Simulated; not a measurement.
# Ta2H: candidate structures, part 3 of 3

Aim: relax 2 candidate structures of Ta2H by the same steps and rank them by energy.

DFT PBE, scalar-relativistic, plane waves, PAW. The steps go on from the part before.

## (9) Checking the result

The run converged and reported no error, with warnings (force scf threshold loose, stress scf threshold loose). Its log warns: «scf.convergence.dr2_threshold = 1e-4 eV is looser than this run's default, which is 1e-7 eV or tighter. The error in the forces grows as the threshold's square root ...»

The threshold asked is loose, but the program put off the close and ended at dr2 = 1.9e-8, so little accuracy was lost here.

The way back: delete scf.convergence.dr2_threshold (the default then holds).

```csv
run,ending,energy change,pressure (GPa),gap (eV),force (eV/Å),cycles,time
step 7,converged,-,0.0,0.00,0.00,-,51 s
altered,converged,not comparable,2.3,0.00,0.00,6,6.8 s
```

A change of functional puts the total energy on another scale; the pressure goes from 0.0 to 2.3 GPa. At this fixed cell a higher pressure means that this functional prefers a larger volume than the reference.

## (10) What came out

This closing draws on all 3 parts.

Formation energies count from the elements, computed with the same settings in runs not shown here.

```
candidate                                                             start  space group at the end  atoms  volume (Å³/atom)  energy above the lowest (meV/atom)  gap on the mesh (eV)  formation energy (eV/atom)
        A    structure listed in a database for this formula (C222, No. 21)                    C222      3             13.06                                 0.0                  0.00                      -0.156
        B  structure listed in a database for this formula (P-4m2, No. 115)                   P-4m2      3             13.06                                37.4                  0.00                      -0.119
```

A (C222) is lowest, 37 meV/atom under B. The ranking holds among these candidates alone. With -0.16 eV/atom the lowest lies under the elements, which doesn't yet make it stable against other compounds of them. The runs treat Ta without spin-orbit coupling.

Time and hardware: 6 timed runs behind this (inputs of 3 atoms) needed 1.1 to 95 s of wall time each (median 9.9 s), on one thread of Intel Xeon 6975P-C (Granite Rapids). Of these: PBE single point (2 runs), 1.1 to 1.2 s each; PBE cell relaxation (2 runs), 51 to 95 s each. Launch command: `dft run input.yaml --threads 1 --pin off --max-ram 2560MiB --backend cpu --events-out ev --progress --plain --runs-dir out`. Each time covers all that its run computed. The hosts were shared with other jobs. The program was a development build.
